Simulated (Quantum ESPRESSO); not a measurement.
MoRh in Quantum ESPRESSO: the effect of target pressure

The system is MoRh.

```
Rh Mo
1.0
     2.79543    0.00000    0.00000
    -1.39772    2.42092    0.00000
     0.00000    0.00000    4.43737
Rh Mo
1 1
Direct
  0.33333 0.66667 0.00000
  0.00000 0.00000 0.50000
```

The cell comes from a database or a generator and needn't be the stable form of this composition.

Alike in all runs:

* Program: Quantum ESPRESSO 7.5
* Task: relaxation of cell and atoms
* Functional: PBEsol
* Potentials or basis: GBRV 1.5 PBEsol
* Cutoff: 707 eV
* Density cutoff: 5633 eV
* k mesh: 11 × 11 × 6
* Occupations: fermi-dirac, width 0.05 eV
* Spin: no spin polarisation

Each run relaxes the cell or the atoms first.

```csv
target pressure,relaxed volume (Å³/atom)
0 GPa,14.29
2 GPa,14.20
5 GPa,14.06
10 GPa,13.85
20 GPa,?
30 GPa,13.13
```

Q: What does the run with target pressure 20 GPa give?

A: Relaxed volume 13.46 Å³/atom.

Worked out: In Murnaghan's law V^(-B') rises as a straight line in P. The other rows fit best with B' = 4.0, V0 = 14.29 Å³/atom and B0 = 297 GPa, which gives 13.47 Å³/atom at 20 GPa, against the run's 13.46.

Timing: 6 timed runs behind this (PBEsol cell relaxation; inputs of 2 atoms) took 80 to 87 s of wall time each (median 83 s), on 2 MPI ranks of Arm Neoverse V2. Launch command: `OMP_NUM_THREADS=1 mpirun -n 2 pw.x -nk 2 -in pw.in > pw.out`. The hosts were shared with other jobs.
